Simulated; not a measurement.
## Molecular dynamics of ZrTaC2

input.yaml

```yaml
accuracy: low
crystal:
  lattice:
    - [-3.232552, -1.866315, 5.306472]
    - [3.232552, -1.866315, 5.306472]
    - [0.0, 3.732629, 5.306472]
  atoms:
    - { symbol: Zr, position: [0.0, 0.0, 0.0] }
    - { symbol: Ta, position: [0.5, 0.5, 0.5] }
    - { symbol: C, position: [0.7547232, 0.7547232, 0.7547232] }
    - { symbol: C, position: [0.2452768, 0.2452768, 0.2452768] }
    - { symbol: Zr, position: [0.5, 0.5, 0.0] }
    - { symbol: Ta, position: [0.0, 0.0, 0.5] }
    - { symbol: C, position: [0.2547232, 0.2547232, 0.7547232] }
    - { symbol: C, position: [0.7452768, 0.7452768, 0.2452768] }
    - { symbol: Zr, position: [0.5, 0.0, 0.5] }
    - { symbol: Ta, position: [0.0, 0.5, 0.0] }
    - { symbol: C, position: [0.2547232, 0.7547232, 0.2547232] }
    - { symbol: C, position: [0.7452768, 0.2452768, 0.7452768] }
    - { symbol: Zr, position: [0.0, 0.5, 0.5] }
    - { symbol: Ta, position: [0.5, 0.0, 0.0] }
    - { symbol: C, position: [0.7547232, 0.2547232, 0.2547232] }
    - { symbol: C, position: [0.2452768, 0.7452768, 0.7452768] }
basis:
  ecutwfc: 420.0
kpoints:
  mp_grid: { grid: [2, 2, 2] }
hamiltonian:
  xc: pbe
scf:
  occupations: { method: fermi_dirac, width: 0.3 }
  lower_state_search: "off"
md:
  timestep: 1.12
  n_steps: 90
  ensemble: nvt_langevin
  temperature: 3500.0
  initial_velocities: maxwell_boltzmann
  seed: 457824
  friction: 0.02
```

Launched with:

```bash
$ dft run input.yaml --threads 1 --pin off --max-ram 3072MiB --backend cpu --events-out ev --progress --plain --runs-dir out
```

It starts from a structure without forces on its atoms.

Output, in part (step lines):

```
md step     0: t =     0.00 fs  T =  3281.3 K  F+E_penalty+E_count = -58484.56728809 eV  E_kin = 6.786150 eV  (7 SCF iters)
md step     1: t =     1.12 fs  T =  3213.8 K  F+E_penalty+E_count = -58484.51059617 eV  E_kin = 6.646692 eV  (8 SCF iters)
md step     2: t =     2.24 fs  T =  3182.1 K  F+E_penalty+E_count = -58484.35020714 eV  E_kin = 6.581043 eV  (8 SCF iters)
md step     3: t =     3.36 fs  T =  3104.1 K  F+E_penalty+E_count = -58484.09816440 eV  E_kin = 6.419719 eV  (8 SCF iters)
md step     4: t =     4.48 fs  T =  2851.3 K  F+E_penalty+E_count = -58483.76979278 eV  E_kin = 5.896868 eV  (8 SCF iters)
md step     5: t =     5.60 fs  T =  2758.7 K  F+E_penalty+E_count = -58483.37408558 eV  E_kin = 5.705415 eV  (6 SCF iters)
md step     6: t =     6.72 fs  T =  2648.7 K  F+E_penalty+E_count = -58482.90100291 eV  E_kin = 5.477997 eV  (6 SCF iters)
md step     7: t =     7.84 fs  T =  2489.4 K  F+E_penalty+E_count = -58482.35359319 eV  E_kin = 5.148506 eV  (6 SCF iters)
md step     8: t =     8.96 fs  T =  1960.0 K  F+E_penalty+E_count = -58481.79541934 eV  E_kin = 4.053614 eV  (7 SCF iters)
md step     9: t =    10.08 fs  T =  1540.0 K  F+E_penalty+E_count = -58481.30399154 eV  E_kin = 3.184874 eV  (6 SCF iters)
md step    10: t =    11.20 fs  T =  1378.5 K  F+E_penalty+E_count = -58480.87463011 eV  E_kin = 2.851043 eV  (7 SCF iters)
md step    11: t =    12.32 fs  T =  1037.6 K  F+E_penalty+E_count = -58480.51632540 eV  E_kin = 2.145979 eV  (6 SCF iters)
md step    12: t =    13.44 fs  T =   985.4 K  F+E_penalty+E_count = -58480.25603124 eV  E_kin = 2.038039 eV  (6 SCF iters)
md step    13: t =    14.56 fs  T =  1099.0 K  F+E_penalty+E_count = -58480.09019159 eV  E_kin = 2.272936 eV  (6 SCF iters)
md step    14: t =    15.68 fs  T =  1196.2 K  F+E_penalty+E_count = -58480.00522952 eV  E_kin = 2.473955 eV  (6 SCF iters)
md step    15: t =    16.80 fs  T =  1429.5 K  F+E_penalty+E_count = -58479.98326958 eV  E_kin = 2.956512 eV  (6 SCF iters)
md step    16: t =    17.92 fs  T =  1631.1 K  F+E_penalty+E_count = -58480.03851540 eV  E_kin = 3.373416 eV  (6 SCF iters)
md step    17: t =    19.04 fs  T =  1575.7 K  F+E_penalty+E_count = -58480.14570939 eV  E_kin = 3.258710 eV  (6 SCF iters)
md step    18: t =    20.16 fs  T =  1734.7 K  F+E_penalty+E_count = -58480.28621108 eV  E_kin = 3.587609 eV  (6 SCF iters)
md step    19: t =    21.28 fs  T =  2066.1 K  F+E_penalty+E_count = -58480.46019393 eV  E_kin = 4.272953 eV  (7 SCF iters)
md step    20: t =    22.40 fs  T =  2229.3 K  F+E_penalty+E_count = -58480.63522846 eV  E_kin = 4.610549 eV  (8 SCF iters)
md step    21: t =    23.52 fs  T =  2090.7 K  F+E_penalty+E_count = -58480.82349831 eV  E_kin = 4.323916 eV  (6 SCF iters)
md step    22: t =    24.64 fs  T =  2071.6 K  F+E_penalty+E_count = -58481.03504310 eV  E_kin = 4.284343 eV  (6 SCF iters)
md step    23: t =    25.76 fs  T =  2321.0 K  F+E_penalty+E_count = -58481.24480832 eV  E_kin = 4.800097 eV  (6 SCF iters)
md step    24: t =    26.88 fs  T =  2171.8 K  F+E_penalty+E_count = -58481.43959343 eV  E_kin = 4.491680 eV  (6 SCF iters)
md step    25: t =    28.00 fs  T =  2447.4 K  F+E_penalty+E_count = -58481.60651767 eV  E_kin = 5.061550 eV  (6 SCF iters)
md step    26: t =    29.12 fs  T =  2454.2 K  F+E_penalty+E_count = -58481.73683198 eV  E_kin = 5.075779 eV  (6 SCF iters)
md step    27: t =    30.24 fs  T =  2387.9 K  F+E_penalty+E_count = -58481.80713965 eV  E_kin = 4.938473 eV  (6 SCF iters)
md step    28: t =    31.36 fs  T =  2487.6 K  F+E_penalty+E_count = -58481.82940250 eV  E_kin = 5.144764 eV  (6 SCF iters)
md step    29: t =    32.48 fs  T =  2360.2 K  F+E_penalty+E_count = -58481.85599125 eV  E_kin = 4.881260 eV  (7 SCF iters)
md step    30: t =    33.60 fs  T =  2465.4 K  F+E_penalty+E_count = -58481.86270511 eV  E_kin = 5.098878 eV  (8 SCF iters)
md step    31: t =    34.72 fs  T =  2601.9 K  F+E_penalty+E_count = -58481.83876020 eV  E_kin = 5.381159 eV  (7 SCF iters)
md step    32: t =    35.84 fs  T =  2507.7 K  F+E_penalty+E_count = -58481.78312293 eV  E_kin = 5.186240 eV  (6 SCF iters)
md step    33: t =    36.96 fs  T =  2468.5 K  F+E_penalty+E_count = -58481.69262753 eV  E_kin = 5.105300 eV  (6 SCF iters)
md step    34: t =    38.08 fs  T =  2447.0 K  F+E_penalty+E_count = -58481.57795804 eV  E_kin = 5.060701 eV  (6 SCF iters)
md step    35: t =    39.20 fs  T =  2432.6 K  F+E_penalty+E_count = -58481.43269099 eV  E_kin = 5.031075 eV  (6 SCF iters)
md step    36: t =    40.32 fs  T =  2465.9 K  F+E_penalty+E_count = -58481.24632004 eV  E_kin = 5.099819 eV  (6 SCF iters)
md step    37: t =    41.44 fs  T =  2252.9 K  F+E_penalty+E_count = -58481.04404575 eV  E_kin = 4.659336 eV  (6 SCF iters)
md step    38: t =    42.56 fs  T =  2220.1 K  F+E_penalty+E_count = -58480.84920727 eV  E_kin = 4.591543 eV  (6 SCF iters)
md step    39: t =    43.68 fs  T =  2180.0 K  F+E_penalty+E_count = -58480.66409674 eV  E_kin = 4.508544 eV  (6 SCF iters)
md step    40: t =    44.80 fs  T =  2009.1 K  F+E_penalty+E_count = -58480.49479427 eV  E_kin = 4.155213 eV  (8 SCF iters)
md step    41: t =    45.92 fs  T =  1894.2 K  F+E_penalty+E_count = -58480.36701974 eV  E_kin = 3.917456 eV  (6 SCF iters)
md step    42: t =    47.04 fs  T =  1881.9 K  F+E_penalty+E_count = -58480.25186443 eV  E_kin = 3.892164 eV  (6 SCF iters)
md step    43: t =    48.16 fs  T =  1767.7 K  F+E_penalty+E_count = -58480.14381247 eV  E_kin = 3.655982 eV  (7 SCF iters)
md step    44: t =    49.28 fs  T =  1865.9 K  F+E_penalty+E_count = -58480.06186158 eV  E_kin = 3.858974 eV  (6 SCF iters)
md step    45: t =    50.40 fs  T =  1923.3 K  F+E_penalty+E_count = -58479.98194428 eV  E_kin = 3.977590 eV  (6 SCF iters)
md step    46: t =    51.52 fs  T =  2095.9 K  F+E_penalty+E_count = -58479.92236937 eV  E_kin = 4.334627 eV  (6 SCF iters)
md step    47: t =    52.64 fs  T =  2060.1 K  F+E_penalty+E_count = -58479.91238085 eV  E_kin = 4.260667 eV  (6 SCF iters)
md step    48: t =    53.76 fs  T =  2406.0 K  F+E_penalty+E_count = -58479.96112274 eV  E_kin = 4.976024 eV  (6 SCF iters)
md step    49: t =    54.88 fs  T =  2195.1 K  F+E_penalty+E_count = -58479.99600756 eV  E_kin = 4.539887 eV  (6 SCF iters)
md step    50: t =    56.00 fs  T =  2267.9 K  F+E_penalty+E_count = -58480.00115138 eV  E_kin = 4.690404 eV  (8 SCF iters)
md step    51: t =    57.12 fs  T =  2196.0 K  F+E_penalty+E_count = -58480.02739231 eV  E_kin = 4.541647 eV  (6 SCF iters)
md step    52: t =    58.24 fs  T =  2257.3 K  F+E_penalty+E_count = -58480.08177504 eV  E_kin = 4.668533 eV  (6 SCF iters)
md step    53: t =    59.36 fs  T =  2445.6 K  F+E_penalty+E_count = -58480.16881058 eV  E_kin = 5.057949 eV  (7 SCF iters)
md step    54: t =    60.48 fs  T =  2784.7 K  F+E_penalty+E_count = -58480.27689345 eV  E_kin = 5.759182 eV  (6 SCF iters)
md step    55: t =    61.60 fs  T =  2902.8 K  F+E_penalty+E_count = -58480.36057432 eV  E_kin = 6.003484 eV  (6 SCF iters)
md step    56: t =    62.72 fs  T =  3056.4 K  F+E_penalty+E_count = -58480.39087099 eV  E_kin = 6.321135 eV  (7 SCF iters)
md step    57: t =    63.84 fs  T =  2968.4 K  F+E_penalty+E_count = -58480.39335713 eV  E_kin = 6.139177 eV  (6 SCF iters)
md step    58: t =    64.96 fs  T =  2929.0 K  F+E_penalty+E_count = -58480.38562791 eV  E_kin = 6.057619 eV  (7 SCF iters)
md step    59: t =    66.08 fs  T =  2959.6 K  F+E_penalty+E_count = -58480.37320669 eV  E_kin = 6.120853 eV  (6 SCF iters)
md step    60: t =    67.20 fs  T =  2982.7 K  F+E_penalty+E_count = -58480.34361855 eV  E_kin = 6.168674 eV  (8 SCF iters)
md step    61: t =    68.32 fs  T =  3126.0 K  F+E_penalty+E_count = -58480.30715409 eV  E_kin = 6.465004 eV  (6 SCF iters)
md step    62: t =    69.44 fs  T =  2839.6 K  F+E_penalty+E_count = -58480.28382233 eV  E_kin = 5.872817 eV  (7 SCF iters)
md step    63: t =    70.56 fs  T =  2536.6 K  F+E_penalty+E_count = -58480.25382070 eV  E_kin = 5.246150 eV  (7 SCF iters)
md step    64: t =    71.68 fs  T =  2495.9 K  F+E_penalty+E_count = -58480.24946236 eV  E_kin = 5.161843 eV  (6 SCF iters)
md step    65: t =    72.80 fs  T =  2969.9 K  F+E_penalty+E_count = -58480.26552022 eV  E_kin = 6.142223 eV  (6 SCF iters)
md step    66: t =    73.92 fs  T =  3418.3 K  F+E_penalty+E_count = -58480.26061865 eV  E_kin = 7.069616 eV  (6 SCF iters)
md step    67: t =    75.04 fs  T =  3758.1 K  F+E_penalty+E_count = -58480.23793894 eV  E_kin = 7.772396 eV  (6 SCF iters)
md step    68: t =    76.16 fs  T =  3239.3 K  F+E_penalty+E_count = -58480.20552294 eV  E_kin = 6.699452 eV  (6 SCF iters)
md step    69: t =    77.28 fs  T =  3196.0 K  F+E_penalty+E_count = -58480.21946437 eV  E_kin = 6.609892 eV  (7 SCF iters)
md step    70: t =    78.40 fs  T =  3258.9 K  F+E_penalty+E_count = -58480.25481732 eV  E_kin = 6.739991 eV  (8 SCF iters)
md step    71: t =    79.52 fs  T =  3125.1 K  F+E_penalty+E_count = -58480.22777124 eV  E_kin = 6.463136 eV  (6 SCF iters)
md step    72: t =    80.64 fs  T =  3234.4 K  F+E_penalty+E_count = -58480.17467689 eV  E_kin = 6.689223 eV  (6 SCF iters)
md step    73: t =    81.76 fs  T =  3018.2 K  F+E_penalty+E_count = -58480.15906591 eV  E_kin = 6.242055 eV  (7 SCF iters)
md step    74: t =    82.88 fs  T =  3014.9 K  F+E_penalty+E_count = -58480.20986033 eV  E_kin = 6.235356 eV  (7 SCF iters)
md step    75: t =    84.00 fs  T =  3141.8 K  F+E_penalty+E_count = -58480.27890650 eV  E_kin = 6.497711 eV  (6 SCF iters)
md step    76: t =    85.12 fs  T =  3041.0 K  F+E_penalty+E_count = -58480.31903458 eV  E_kin = 6.289215 eV  (7 SCF iters)
md step    77: t =    86.24 fs  T =  3113.0 K  F+E_penalty+E_count = -58480.34841710 eV  E_kin = 6.438218 eV  (6 SCF iters)
md step    78: t =    87.36 fs  T =  2985.6 K  F+E_penalty+E_count = -58480.38136943 eV  E_kin = 6.174665 eV  (7 SCF iters)
md step    79: t =    88.48 fs  T =  3050.7 K  F+E_penalty+E_count = -58480.40212138 eV  E_kin = 6.309321 eV  (6 SCF iters)
md step    80: t =    89.60 fs  T =  2732.9 K  F+E_penalty+E_count = -58480.38310762 eV  E_kin = 5.652131 eV  (8 SCF iters)
md step    81: t =    90.72 fs  T =  2579.3 K  F+E_penalty+E_count = -58480.37576829 eV  E_kin = 5.334444 eV  (6 SCF iters)
md step    82: t =    91.84 fs  T =  2618.6 K  F+E_penalty+E_count = -58480.35253623 eV  E_kin = 5.415615 eV  (6 SCF iters)
md step    83: t =    92.96 fs  T =  2839.3 K  F+E_penalty+E_count = -58480.27168206 eV  E_kin = 5.872158 eV  (6 SCF iters)
md step    84: t =    94.08 fs  T =  2993.6 K  F+E_penalty+E_count = -58480.13404444 eV  E_kin = 6.191267 eV  (6 SCF iters)
md step    85: t =    95.20 fs  T =  2371.5 K  F+E_penalty+E_count = -58479.96602564 eV  E_kin = 4.904695 eV  (6 SCF iters)
md step    86: t =    96.32 fs  T =  2338.2 K  F+E_penalty+E_count = -58479.77268699 eV  E_kin = 4.835697 eV  (6 SCF iters)
md step    87: t =    97.44 fs  T =  2265.8 K  F+E_penalty+E_count = -58479.55276371 eV  E_kin = 4.686061 eV  (6 SCF iters)
md step    88: t =    98.56 fs  T =  2404.0 K  F+E_penalty+E_count = -58479.37329813 eV  E_kin = 4.971790 eV  (6 SCF iters)
md step    89: t =    99.68 fs  T =  2325.4 K  F+E_penalty+E_count = -58479.22921759 eV  E_kin = 4.809288 eV  (6 SCF iters)
md step    90: t =   100.80 fs  T =  2378.2 K  F+E_penalty+E_count = -58479.10895021 eV  E_kin = 4.918524 eV  (8 SCF iters)
```

All steps were run. The mean temperature of the second half is 21 % below the set value. A run of 0.1 ps of so small a system gives no equilibrium averages. Limits of this set-up: coarse k mesh, low accuracy level.

Mean squared displacements from the first frame to the last, about the centre of mass: Zr 0.08 Å², Ta 0.04 Å², C 0.05 Å².

Last frame:

```xyz
16
Lattice="-3.2326 -1.8663 5.3065 3.2326 -1.8663 5.3065 0.0000 3.7326 5.3065" Properties=species:S:1:pos:R:3
Zr -0.050 -0.187 0.362
Ta -0.081 -0.357 7.993
C 0.037 -0.203 11.966
C 0.129 -0.056 3.905
Zr -0.038 -2.168 5.307
Ta 0.084 1.959 2.855
C 0.118 1.738 6.923
C 0.062 -1.846 9.420
Zr -1.333 0.942 5.663
Ta 1.585 -1.141 2.741
C 1.745 -1.128 6.593
C -1.808 0.815 9.457
Zr 1.745 0.581 5.313
Ta -1.627 -1.080 2.923
C -1.527 -1.246 6.942
C 1.578 0.998 9.346
```

Time of the run: 10 min on 1 CPU thread of a shared host.
